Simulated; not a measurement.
# CaPd2Ge2 (I4/mmm): local probes and further properties, part 2 of 2

Aim: for CaPd2Ge2 (I4/mmm) in the cell below, make these runs: field gradients and densities at the nuclei; the cell as listed in the source, atoms relaxed.

DFT r²SCAN, scalar-relativistic, plane waves, PAW. Earlier steps stand in the parts before.

### Step 3. The cell as listed in the source

Contents of input.yaml:

```yaml
crystal:
  lattice:
    - [-2.1545804327, 2.1545804327, 5.0560525547]
    - [2.1545804327, -2.1545804327, 5.0560525547]
    - [2.1545804327, 2.1545804327, -5.0560525547]
  atoms:
    - { symbol: Ca, position: [0.0, 0.0, 0.0] }
    - { symbol: Ge, position: [0.3766309531, 0.3766309531, 0.0] }
    - { symbol: Ge, position: [0.6233690469, 0.6233690469, 0.0] }
    - { symbol: Pd, position: [0.75, 0.25, 0.5] }
    - { symbol: Pd, position: [0.25, 0.75, 0.5] }
basis:
  ecutwfc: 500
  ecutrho_ratio: 4
kpoints:
  mp_grid: { grid: [14, 14, 14] }
hamiltonian:
  xc: r2scan
scf:
  occupations: { method: gaussian, width: 0.05 }
output:
  forces: true
  stress: true
  eigenvalues: true
  populations: true
  efg:
    contact_densities: true
    quadrupole_moments_barn: { Pd: 0.66, Ca: -0.0408, Ge: -0.196 }
relax:
  f_tol: 0.01
  max_steps: 40
```

Run with:

```sh
dft run input.yaml --threads 2 --pin off --max-ram 5120MiB --backend cpu --events-out ev --progress --plain --runs-dir out
```

Output:

```text
Warning: output.stress: scf.convergence.dr2_threshold = 1e-7 eV (the SCF's general default) is looser than the 5e-10 eV advised for a printed stress (1e-10 eV for each atom of the cell: 5). What an SCF threshold leaves in a stress goes as its square root, and in the free energy as the threshold itself, and one threshold admits the most on a small cell: of the crystals measured, under no hybrid functional and no lock of the moments, on runs that ended without the residual-converged pass, on stresses that held no estimate of that error, the worst erred by over 100 MPa in a component at 1e-7 eV an atom and by under 5 at 1e-10. Every solve of this run answers to scf.convergence.dr2_threshold, and the tensor of one is reported: a single SCF on the reported geometry and on this run's grids (its basis.xc_grid and basis.ecutrho_ratio typed), with scf.convergence.dr2_threshold at 5e-10 eV or tighter, prints it and tightens no other solve. Else set scf.convergence.dr2_threshold to 5e-10 eV or tighter. The threshold is an SCF's pass mark: one that does not reach it within its budget of iterations ends unconverged, or closes short of it on a stop that the run arms, and scf.convergence.dr2_threshold's page says what that costs each kind of run
Warning: RAYON_NUM_THREADS=2 ignored (pool sized by the plan → 2); use --threads N
Pd: output.efg is read without spin–orbit coupling, which moves field gradients at and beside such atoms by some per cent and up to a factor of two; PAW files take it under magnetization.noncollinear and magnetization.spin_orbit
Engine: dft, aarch64-unknown-linux-gnu
Pseudopotentials: kind: paw
Pseudopotential: Ca, paw, valence charge 10, recommended cutoff 500 eV (meta_gga), Ca.paw
Pseudopotential: Ge, paw, valence charge 14, recommended cutoff 500 eV (meta_gga), Ge.paw
Pseudopotential: Pd, paw, valence charge 18, recommended cutoff 500 eV (meta_gga), Pd.paw
Functional definition: r2SCAN
  parameter k0 = 0.174
  parameter k1 = 0.065
  parameter a1 = 4.9479
  exchange = r2scan_x(k0 = k0, k1 = k1, a1 = a1)
  correlation = r2scan_c
Crystal: 5 atoms, lattice volume = 93.885 Å³
Basis set: ecut = 500 eV, 2395 PW (Γ), exchange–correlation on 180×180×180 points (64 copies of the dense FFT grid, shifted against one another)
Bands: 45, of which v1, the nominal top of the filled ones, is band 37 counted from 1 (36 counted from 0)
Symmetry: 16 space group operations
Space group: I4/mmm (ITA 139), of the structure as read, at distance tolerance 4.5e-5 Å
k-points: 244 of 2744
Non-local potential: Ca, projectors of the file, l = 0: 3, l = 1: 2, l = 2: 2
Non-local potential: Ge, projectors of the file, l = 0: 2, l = 1: 2, l = 2: 3, l = 3: 1
Non-local potential: Pd, projectors of the file, l = 0: 2, l = 1: 2, l = 2: 2, l = 3: 1
PAW form: soft (Blöchl's): semilocal exchange-correlation on the pseudo side does not see the compensation charge
PAW frozen core: Ca, regenerated for the run's functional (the file was generated under x = pbe(κ = 0.804, μ = 0.2195149727645171), c = pbe(β = 0.06672455060314922))
PAW frozen core: Ge, regenerated for the run's functional (the file was generated under x = pbe(κ = 0.804, μ = 0.2195149727645171), c = pbe(β = 0.06672455060314922))
PAW frozen core: Pd, regenerated for the run's functional (the file was generated under x = pbe(κ = 0.804, μ = 0.2195149727645171), c = pbe(β = 0.06672455060314922))
PAW one-centre angular grid: Ca, 302 points (default); XC on 160 Gauss nodes
PAW one-centre angular grid: Ge, 590 points (default); XC on 160 Gauss nodes
PAW one-centre angular grid: Pd, 590 points (default); XC on 160 Gauss nodes
Initial density: superposition of atomic densities (neutral atoms: chi_scale 0, normalization atom), corrected by the library's trained network
Initial wavefunctions: pseudopotential atomic-orbital guess
Functional: x = r2scan, c = r2scan; τ floored in thin density (d = 2e-4 eV/Å³)
SCF iter   1: F=—  HF=-24402.589921 eV  |F-HF|=—  |Δ(HF+E_count)|=         —  Δρ=1.09e-2  dr2=1.27e-1  dr2_τ=2.41e-2  ethr=1.77e-3  ⟨swp⟩=7.0  Hψ=44621  notcnv=0  defer=72
preconditioner: auto → Kerker (q_TF=auto, 2.622 Å⁻¹)  [metal: Δε(μ)=0.006 eV  Ē_g=17.437 eV  σ=0.050 eV  W_gap=0.07  n_scr=32 (ndim 8)  ℏωp=28.7 eV  f_vac=0.000  D(μ)=1.92/eV (n_scr^D=10)]
SCF iter   2: F=—  HF=-24402.650628 eV  |F-HF|=—  |Δ(HF+E_count)|=   6.07e-2  Δρ=5.20e-3  dr2=2.42e-2  dr2_τ=1.68e-3  ethr=1.71e-4  ⟨swp⟩=3.3  Hψ=21295  notcnv=0  defer=502
SCF iter   3: F=—  HF=-24402.647732 eV  |F-HF|=—  |Δ(HF+E_count)|=   2.90e-3  Δρ=2.32e-3  dr2=1.06e-2  dr2_τ=1.82e-4  ethr=3.27e-5  ⟨swp⟩=2.0  Hψ=11997  notcnv=0  defer=502
SCF iter   4: F=—  HF=-24402.645626 eV  |F-HF|=—  |Δ(HF+E_count)|=   2.11e-3  Δρ=8.20e-4  dr2=1.18e-3  dr2_τ=5.31e-5  ethr=1.43e-5  ⟨swp⟩=2.1  Hψ=14605  notcnv=0  defer=502
SCF iter   5: F=—  HF=-24402.645470 eV  |F-HF|=—  |Δ(HF+E_count)|=   1.56e-4  Δρ=4.30e-4  dr2=2.19e-4  dr2_τ=1.53e-5  ethr=1.59e-6  ⟨swp⟩=2.0  Hψ=17801  notcnv=0  defer=502
SCF iter   6: F=—  HF=-24402.645370 eV  |F-HF|=—  |Δ(HF+E_count)|=   1.00e-4  Δρ=1.15e-4  dr2=1.35e-5  dr2_τ=5.71e-7  ethr=2.96e-7  ⟨swp⟩=2.0  Hψ=17316  notcnv=0  defer=502
SCF iter   7: F=-24402.645375 eV  HF=-24402.645376 eV  |F-HF|=1.74e-7  |Δ(HF+E_count)|=   5.40e-6  Δρ=4.17e-5  dr2=1.76e-6  dr2_τ=4.73e-8  ethr=3.38e-9  ⟨swp⟩=9.5  Hψ=52008  notcnv=0
SCF 1 converged in 7 iterations: F = -24402.645375 eV  dr2 = 1.76e-6
relax step   1: F+E_penalty+E_count = -24402.64537547 eV  Δ(F+E_penalty+E_count) = +0.000e0 eV  max|allowed force component| = 7.412e-2 eV/Å  Δτ_max = 0.0000 Å  (7 SCF iters, dr2 threshold 2.50e-6 eV, accepted)
Initial density: handed on by an earlier stage of this run
Initial wavefunctions: those handed on with the density
iter 1 solved again at ethr=6.81e-8 eV; its pass at ethr=3.10e-3 eV (dr2=5.04e-5 eV) is discarded
SCF iter   1: F=—  HF=-24402.645576 eV  |F-HF|=—  |Δ(HF+E_count)|=         —  Δρ=3.27e-4  dr2=4.99e-5  dr2_τ=1.14e-4  ethr=6.81e-8  ⟨swp⟩=2.0  Hψ=31510  notcnv=0  defer=468
preconditioner: auto → Kerker (q_TF=auto, 2.622 Å⁻¹)  [metal: Δε(μ)=0.001 eV  Ē_g=17.248 eV  σ=0.050 eV  W_gap=0.01  n_scr=32 (ndim 8)  ℏωp=28.7 eV  f_vac=0.000  D(μ)=1.92/eV (n_scr^D=10)]
SCF iter   2: F=—  HF=-24402.645722 eV  |F-HF|=—  |Δ(HF+E_count)|=   1.45e-4  Δρ=1.89e-4  dr2=1.70e-5  dr2_τ=2.32e-7  ethr=6.74e-8  ⟨swp⟩=2.0  Hψ=15095  notcnv=0  defer=468
SCF iter   3: F=—  HF=-24402.645723 eV  |F-HF|=—  |Δ(HF+E_count)|=   8.97e-7  Δρ=4.26e-5  dr2=2.14e-6  dr2_τ=1.57e-7  ethr=2.29e-8  ⟨swp⟩=2.0  Hψ=17317  notcnv=0  defer=468
SCF iter   4: F=—  HF=-24402.645722 eV  |F-HF|=—  |Δ(HF+E_count)|=   1.57e-7  Δρ=1.95e-5  dr2=8.54e-7  dr2_τ=4.23e-8  ethr=2.89e-9  ⟨swp⟩=2.0  Hψ=14179  notcnv=0  defer=468
SCF iter   5: F=-24402.645722 eV  HF=-24402.645722 eV  |F-HF|=5.58e-8  |Δ(HF+E_count)|=   6.42e-8  Δρ=1.08e-5  dr2=1.50e-7  dr2_τ=4.36e-9  ethr=4.64e-10  ⟨swp⟩=7.8  Hψ=37760  notcnv=0
SCF 2 converged in 5 iterations: F = -24402.645722 eV  dr2 = 1.50e-7
relax step   2: F+E_penalty+E_count = -24402.64572234 eV  Δ(F+E_penalty+E_count) = -3.469e-4 eV  max|allowed force component| = 2.125e-2 eV/Å  Δτ_max = 0.0036 Å  (5 SCF iters, dr2 threshold 3.43e-7 eV, accepted)
SCF iter   1: F=—  HF=-24402.645731 eV  |F-HF|=—  |Δ(HF+E_count)|=         —  Δρ=1.27e-4  dr2=8.40e-6  dr2_τ=1.87e-5  ethr=1.11e-7  ⟨swp⟩=2.0  Hψ=22433  notcnv=0  defer=100
preconditioner: auto → Kerker (q_TF=auto, 2.622 Å⁻¹)  [metal: Δε(μ)=0.003 eV  Ē_g=17.249 eV  σ=0.050 eV  W_gap=0.03  n_scr=32 (ndim 8)  ℏωp=28.7 eV  f_vac=0.000  D(μ)=1.93/eV (n_scr^D=10)]
SCF iter   2: F=—  HF=-24402.645754 eV  |F-HF|=—  |Δ(HF+E_count)|=   2.32e-5  Δρ=7.36e-5  dr2=3.19e-6  dr2_τ=4.78e-8  ethr=1.13e-8  ⟨swp⟩=2.0  Hψ=16499  notcnv=0  defer=102
SCF iter   3: F=—  HF=-24402.645754 eV  |F-HF|=—  |Δ(HF+E_count)|=   5.79e-8  Δρ=2.52e-5  dr2=6.68e-7  dr2_τ=7.64e-8  ethr=4.32e-9  ⟨swp⟩=2.0  Hψ=17339  notcnv=0  defer=102
SCF iter   4: F=—  HF=-24402.645754 eV  |F-HF|=—  |Δ(HF+E_count)|=   7.95e-8  Δρ=8.47e-6  dr2=1.65e-7  dr2_τ=3.82e-9  ethr=9.03e-10  ⟨swp⟩=2.1  Hψ=14199  notcnv=0  defer=102
SCF iter   5: F=-24402.645754 eV  HF=-24402.645754 eV  |F-HF|=1.17e-8  |Δ(HF+E_count)|=   1.72e-8  Δρ=4.35e-6  dr2=3.17e-8  dr2_τ=4.01e-10  ethr=1.35e-10  ⟨swp⟩=7.0  Hψ=36954  notcnv=0
SCF 3 converged in 5 iterations: F = -24402.645754 eV  dr2 = 3.17e-8
relax step   3: F+E_penalty+E_count = -24402.64575371 eV  Δ(F+E_penalty+E_count) = -3.137e-5 eV  max|allowed force component| = 8.535e-5 eV/Å  Δτ_max = 0.0015 Å  (5 SCF iters, accepted)
iter 1 solved again at ethr=4.29e-11 eV; its pass at ethr=3.10e-3 eV (dr2=3.18e-8 eV) is discarded
SCF iter   1: F=—  HF=-24402.645754 eV  |F-HF|=—  |Δ(HF+E_count)|=         —  Δρ=4.35e-6  dr2=3.17e-8  dr2_τ=4.01e-10  ethr=4.29e-11  ⟨swp⟩=1.0  Hψ=32649  notcnv=0
SCF iter   2: F=-24402.645754 eV  HF=-24402.645754 eV  |F-HF|=8.83e-9  |Δ(HF+E_count)|=  1.16e-10  Δρ=2.82e-6  dr2=2.04e-8  dr2_τ=1.16e-10  ethr=4.29e-11  ⟨swp⟩=3.0  Hψ=24633  notcnv=0
SCF 4 converged in 2 iterations: F = -24402.645754 eV  dr2 = 2.04e-8
SCF converged after 2 iterations
Free energy (F): -24402.645754 eV
Harris-Foulkes:  -24402.645754 eV  (|F-HF|=8.83e-9)
Internal energy: -24402.643338 eV  (E = F + TS)
E sigma→0 (E₀):  -24402.644546 eV
Entropy (-TS):   -0.002416 eV (-0.483 meV/atom)
Fermi energy:    13.099233 eV
--- Per-component energies (eV) ---
  E_band       = -856.064161
  E_kinetic    = 1532.590303
  E_local      = -10311.657664  (includes V_loc(G=0)·N_el)
  E_nonlocal   = 1336.578634
  E_hartree    = 4369.380439
  E_xc         = -597.579625
  E_vxc        = -799.450636  (∫ρ·V_xc dr)
  E_paw        = -12476.055249  (= ΣΔE_a)
  E_vpaw       = -1407.692083  (= ΣTr[D̂ρ^β])
  E_aug_tail   = 0.000242  (compensation charges beyond the density's cutoff)
  E_vtau       = 54.810158  (kinetic-family band-sum trace: ∫τ·v_τ [+ j·A + Jᵃ·Aᵃ] dr)
  E_ewald      = -8252.604048
  E_core_change = -3.296370  (= ΣΔE_core)
  E_smearing   = -0.002416  (= −TS)
  E_closure    = 0.000000  (closes the sum)
  Σ components = -24402.645754   (vs F -24402.645754, Δ=0.00e0)
--- Forces (eV/Å), atoms counted from 1 ---
  atom   1  Ca     0.00000000     0.00000000    -0.00000000
  atom   2  Ge     0.00000000     0.00000000    -0.00008164
  atom   3  Ge    -0.00000000    -0.00000000     0.00008164
  atom   4  Pd     0.00000000    -0.00000000     0.00000000
  atom   5  Pd    -0.00000000    -0.00000000     0.00000000
  max |Σ_I F_I| component: 6.94e-18 eV/Å
--- Stress (GPa, compression-positive) ---
       -0.285550      -0.000000       0.000000
       -0.000000      -0.285550       0.000000
        0.000000       0.000000       0.208704
  P = ⅓ Tr σ = -0.1208 GPa (-1.208 kbar)
--- PAW observables at the nuclei: V_zz in 10²¹ V/m², potentials from the cell's mean, atoms counted from 1 ---
  atom   1  Ca V_zz =    -0.603332   η = 0.0000   by run symmetry: allowed   C_q = +0.5952 MHz
            electrostatic potential = -2218.954089 V   contact ρ = 41203.644446 e/Å³
  atom   2  Ge V_zz =    +3.968389   η = 0.0000   by run symmetry: allowed   C_q = -18.8072 MHz
            electrostatic potential = -4326.881546 V   contact ρ = 210066.519922 e/Å³
  atom   3  Ge V_zz =    +3.968389   η = 0.0000   by run symmetry: allowed   C_q = -18.8072 MHz
            electrostatic potential = -4326.881546 V   contact ρ = 210066.519922 e/Å³
  atom   4  Pd V_zz =    +1.931506   η = 0.0000   by run symmetry: allowed   C_q = +30.8244 MHz
            electrostatic potential = -7247.594596 V   contact ρ = 865071.052718 e/Å³
  atom   5  Pd V_zz =    +1.931506   η = 0.0000   by run symmetry: allowed   C_q = +30.8244 MHz
            electrostatic potential = -7247.594596 V   contact ρ = 865071.052718 e/Å³
--- Band table (eV; the first three rows and the last of 244) ---
  k-point 0: bands = ["-74.1787", "-74.1689", "-39.1268", "-39.1268", "-39.0691", "-39.0557", "-39.0557", "-39.0542", "-29.7523", "-12.1123", "-12.0367", "-12.0367", "-11.9768", "-11.9698", "-11.9641", "-11.9561", "-11.9561", "-11.9482", "-11.9075", "-9.8883", "-9.8883", "-9.8732", "1.6525", "4.6651", "7.1904", "8.2031", "8.2031", "8.4682", "9.7934", "9.8521", "9.8521", "10.2897", "10.6439", "11.0329", "11.5230", "12.4268", "12.4268", "14.3857", "14.9056", "14.9056", "16.7051", "17.0653", "17.7968", "17.9860", "18.2225"]
  k-point 1: bands = ["-74.1784", "-74.1691", "-39.1273", "-39.1230", "-39.0687", "-39.0596", "-39.0553", "-39.0545", "-29.7522", "-12.1123", "-12.0369", "-12.0369", "-11.9768", "-11.9696", "-11.9642", "-11.9564", "-11.9562", "-11.9483", "-11.9073", "-9.8901", "-9.8896", "-9.8730", "1.7151", "4.6803", "7.2571", "8.1189", "8.2486", "8.5401", "9.4659", "9.8341", "10.2315", "10.2634", "10.5847", "11.0008", "11.1912", "12.3606", "12.5218", "13.8913", "14.5461", "15.4910", "16.8982", "17.4136", "17.7782", "17.8919", "18.2391"]
  k-point 2: bands = ["-74.1778", "-74.1698", "-39.1285", "-39.1122", "-39.0707", "-39.0676", "-39.0556", "-39.0543", "-29.7518", "-12.1124", "-12.0377", "-12.0374", "-11.9765", "-11.9690", "-11.9645", "-11.9571", "-11.9564", "-11.9488", "-11.9069", "-9.8949", "-9.8932", "-9.8724", "1.8915", "4.7224", "7.4161", "7.9800", "8.3802", "8.6978", "9.1933", "9.7146", "10.1931", "10.4286", "10.6019", "10.6432", "10.8903", "12.1754", "12.6059", "13.2940", "14.0090", "16.3206", "17.0274", "17.3840", "17.7421", "18.4855", "18.7535"]
  k-point 243: bands = ["-74.1787", "-74.1689", "-39.1269", "-39.1269", "-39.0692", "-39.0556", "-39.0556", "-39.0541", "-29.7521", "-12.1131", "-12.0384", "-12.0384", "-11.9806", "-11.9661", "-11.9587", "-11.9543", "-11.9543", "-11.9536", "-11.9059", "-9.8880", "-9.8880", "-9.8802", "2.5698", "3.2093", "7.3239", "8.3809", "8.3809", "8.4838", "9.1148", "9.5933", "9.5933", "9.9424", "10.6450", "11.5228", "11.9289", "11.9289", "14.3456", "14.9188", "16.2251", "16.4665", "16.9092", "17.0200", "17.0200", "17.5326", "18.1776"]
--- Relaxed structure (3 steps of the walk, 3 accepted, 0 SCFs on fresh bases) ---
  F+E_penalty+E_count = -24402.64575371 eV   max|allowed force component| = 8.535e-5 eV/Å
  atoms:
    - { symbol: Ca, position: [-1.7154919348734273e-20, -1.7154919348734363e-20, -9.637111661180681e-35] }
    - { symbol: Ge, position: [0.37612609396613345, 0.37612609396613345, 2.793365698892951e-35] }
    - { symbol: Ge, position: [0.6238739060338666, 0.6238739060338666, 4.190048548339427e-35] }
    - { symbol: Pd, position: [0.7500000000000001, 0.24999999999999994, 0.5000000000000001] }
    - { symbol: Pd, position: [0.24999999999999994, 0.7500000000000001, 0.5000000000000001] }
--- Löwdin populations: 5 sites ---
  site symbol       q [e]
     0     Ca      8.4423
     1     Ge     15.1086
     2     Ge     15.1086
     3     Pd     17.3417
     4     Pd     17.3417
  spilling = 0.008880 (of n_electrons = 74.000000)
```

Wall time 3 min (2 threads of Arm Neoverse V2, shared host); peak memory 1.8 GiB.

How the relaxation went:

```tsv
step	energy from step 1 (meV/atom)	largest force component (eV/Å)
1	0.0	0.074
2	-0.1	0.021
3	-0.1	0.000
```

Step 1 is the start.

In short: volume 18.777 Å³/atom, pressure -0.12 GPa, a metal on this mesh.

```tsv
site	Vzz (10²¹ V/m²)	η	isotope	CQ (MHz)
Ca1	-0.603	0.00	43Ca	0.60
Ge2	3.968	0.00	73Ge	-18.81
Ge3	3.968	0.00	73Ge	-18.81
Pd4	1.932	0.00	105Pd	30.82
Pd5	1.932	0.00	105Pd	30.82
```

### Step 4. Summary of results

What follows sums up all 2 parts.

| quantity | value |
| --- | --- |
| largest field gradient | 4.03 × 10²¹ V/m² at Ge2 |
| largest field gradient (listed cell) | 3.97 × 10²¹ V/m² at Ge2 |
| pressure at the listed cell | -0.1 GPa |

In words: The listed cell is at this level's equilibrium volume within 0.3 GPa.
